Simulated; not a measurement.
## Nudged elastic band run: Zr$_{8}$PN$_{8}$

input.yaml

```yaml
crystal:
  lattice:
    - [0.0, 4.6, 4.6]
    - [4.6, 0.0, 4.6]
    - [4.6, 4.6, 0.0]
  atoms:
    - { symbol: Zr, position: [0.22571739, 0.26881711, 0.26722209] }
    - { symbol: "N", position: [0.04269053, 0.01381576, -0.01378515] }
    - { symbol: Zr, position: [0.25390782, 0.26732951, 0.75386447] }
    - { symbol: "N", position: [0.00150041, 0.02457047, 0.50144341] }
    - { symbol: Zr, position: [0.24110843, 0.78374759, 0.26302877] }
    - { symbol: "N", position: [-0.00582851, 0.53101381, 0.00963922] }
    - { symbol: Zr, position: [0.24111557, 0.78374051, 0.74105692] }
    - { symbol: "N", position: [-0.00583427, 0.53103254, 0.49411498] }
    - { symbol: Zr, position: [0.76725799, 0.26879057, 0.2672074] }
    - { symbol: "N", position: [0.4862892, 0.01380551, -0.01376496] }
    - { symbol: Zr, position: [0.76727276, 0.26881134, 0.72566787] }
    - { symbol: "N", position: [0.4862645, 0.01382252, 0.54263859] }
    - { symbol: Zr, position: [0.74205769, 0.80288994, 0.24201701] }
    - { symbol: "N", position: [0.60838929, 0.20384983, 0.10834273] }
    - { symbol: Zr, position: [0.76308438, 0.78374342, 0.74105369] }
    - { symbol: "N", position: [0.50969285, 0.53100627, 0.49412227] }
    - { symbol: P, position: [0.50130508, 0.52513359, 0.0012549] }
basis:
  ecutwfc: 420.0
kpoints:
  mp_grid: { grid: [4, 4, 4] }
hamiltonian:
  xc: pbe
  pseudopotentials: { kind: paw, paw: { folder: soft_1 } }
scf:
  occupations: { method: fermi_dirac, width: 0.15 }
  lower_state_search: "off"
  max_iter: 86
neb:
  images: 3
  f_tol: 0.05
  max_iterations: 9
  order_check: false
  spring: 50.0
  optimiser: fire
  final_atoms:
    - { symbol: Zr, position: [0.24022124, 0.2503201, 0.25063707] }
    - { symbol: "N", position: [-0.01935224, -0.02738375, -0.02485313] }
    - { symbol: Zr, position: [0.20820167, 0.1977499, 0.80527762] }
    - { symbol: "N", position: [-0.01245875, 0.00130625, 0.49784735] }
    - { symbol: Zr, position: [0.20976013, 0.80040479, 0.20003477] }
    - { symbol: "N", position: [-0.01292009, 0.49839208, 0.00171132] }
    - { symbol: Zr, position: [0.24869669, 0.73360624, 0.73334463] }
    - { symbol: "N", position: [0.01087074, 0.49691768, 0.49390537] }
    - { symbol: Zr, position: [0.75261951, 0.23750079, 0.2381447] }
    - { symbol: "N", position: [0.4951656, -0.00086162, -0.00284616] }
    - { symbol: Zr, position: [0.74813054, 0.23259377, 0.76747736] }
    - { symbol: "N", position: [0.49007937, -0.01885185, 0.50234015] }
    - { symbol: Zr, position: [0.74522583, 0.76758378, 0.2301723] }
    - { symbol: "N", position: [0.48797727, 0.50161164, -0.0145253] }
    - { symbol: Zr, position: [0.74530894, 0.7415897, 0.74116946] }
    - { symbol: "N", position: [0.6561505, 0.46610017, 0.46495786] }
    - { symbol: P, position: [0.38747123, 0.49350446, 0.49372048] }
```

Run as:

```bash
$ dft run input.yaml --threads 4 --pin off --max-ram 10240MiB --backend cpu --events-out ev --progress --plain --runs-dir out
```

Output, in part (warnings, iteration lines):

```
NEB end point (image 0): max|allowed force component| = 1.704e-2 eV/Å (the criterion of neb.relax_end_points is 1.000e-2)
WARN: NEB end point (image 4): max|allowed force component| = 2.049e0 eV/Å (the criterion of neb.relax_end_points is 1.000e-2). That is over neb.f_tol: it is no minimum, so the barrier can be far off. Relax it first
NEB iter   1: max|band force component| = 2.873e1 eV/Å  barrier→ = 16.6266 eV  barrier← = 13.6403 eV  Δτ_max = 0.2000 Å  (53 SCF iters)
NEB iter   2: max|band force component| = 1.180e1 eV/Å  barrier→ = 9.4322 eV  barrier← = 6.4459 eV  Δτ_max = 0.2000 Å  (28 SCF iters)
NEB iter   3: max|band force component| = 3.336e0 eV/Å  barrier→ = 6.7403 eV  barrier← = 3.7541 eV  Δτ_max = 0.0545 Å  (30 SCF iters)
NEB iter   4: max|band force component| = 2.183e0 eV/Å  barrier→ = 5.9884 eV  barrier← = 3.0021 eV  Δτ_max = 0.0864 Å  (27 SCF iters)
NEB iter   5: max|band force component| = 3.003e0 eV/Å  barrier→ = 5.2056 eV  barrier← = 2.2194 eV  Δτ_max = 0.1070 Å  (27 SCF iters)
NEB iter   6: max|band force component| = 2.077e0 eV/Å  barrier→ = 4.5106 eV  barrier← = 1.5244 eV  Δτ_max = 0.0383 Å  (26 SCF iters)
NEB iter   7: max|band force component| = 1.160e0 eV/Å  barrier→ = 4.3448 eV  barrier← = 1.3585 eV  Δτ_max = 0.0477 Å  (24 SCF iters)
NEB iter   8: max|band force component| = 1.511e0 eV/Å  barrier→ = 4.1354 eV  barrier← = 1.1491 eV  Δτ_max = 0.0265 Å  (25 SCF iters)
NEB iter   9: max|band force component| = 1.250e0 eV/Å  barrier→ = 4.0502 eV  barrier← = 1.0639 eV  Δτ_max = 0.0504 Å  (23 SCF iters)
Error: NEB band did not converge after 9 iterations: max|band force component| = 1.25e0 eV/Å (threshold 5.0e-2); raise `neb.max_iterations` in a new run, which can start from the last band evaluated (`neb.initial_path`, with `crystal.atoms` and `neb.final_atoms` set to its first and last images), …
```

The run ended unconverged. The band didn't meet its force threshold, so its energies are provisional: the largest band force was still 1.25 eV/Å, and over the last iterations the top moved between 4.05 and 4.34 eV. The end points aren't both relaxed to the band's threshold either. Limits of this set-up: coarse k mesh, a small cell, in which the defect meets its images, a typed lattice constant that wasn't relaxed here.

Final band (atoms are numbered from 1 in the order of the input):

```tsv
image	path coordinate (Å)	energy (eV)	Zr1–P17 (Å)	Zr3–N16 (Å)	Zr5–N16 (Å)
0	0.00	0.00	2.45	2.39	2.30
1	1.02	3.37	2.50	2.39	2.67
2	2.06	4.05	2.43	2.37	2.78
3	3.09	3.91	2.81	2.78	3.15
4	4.14	2.99	3.38	3.35	3.33
```

Run time: 31 min on 4 threads of AMD EPYC 7571, on a shared host, peak memory 2.5 GiB.
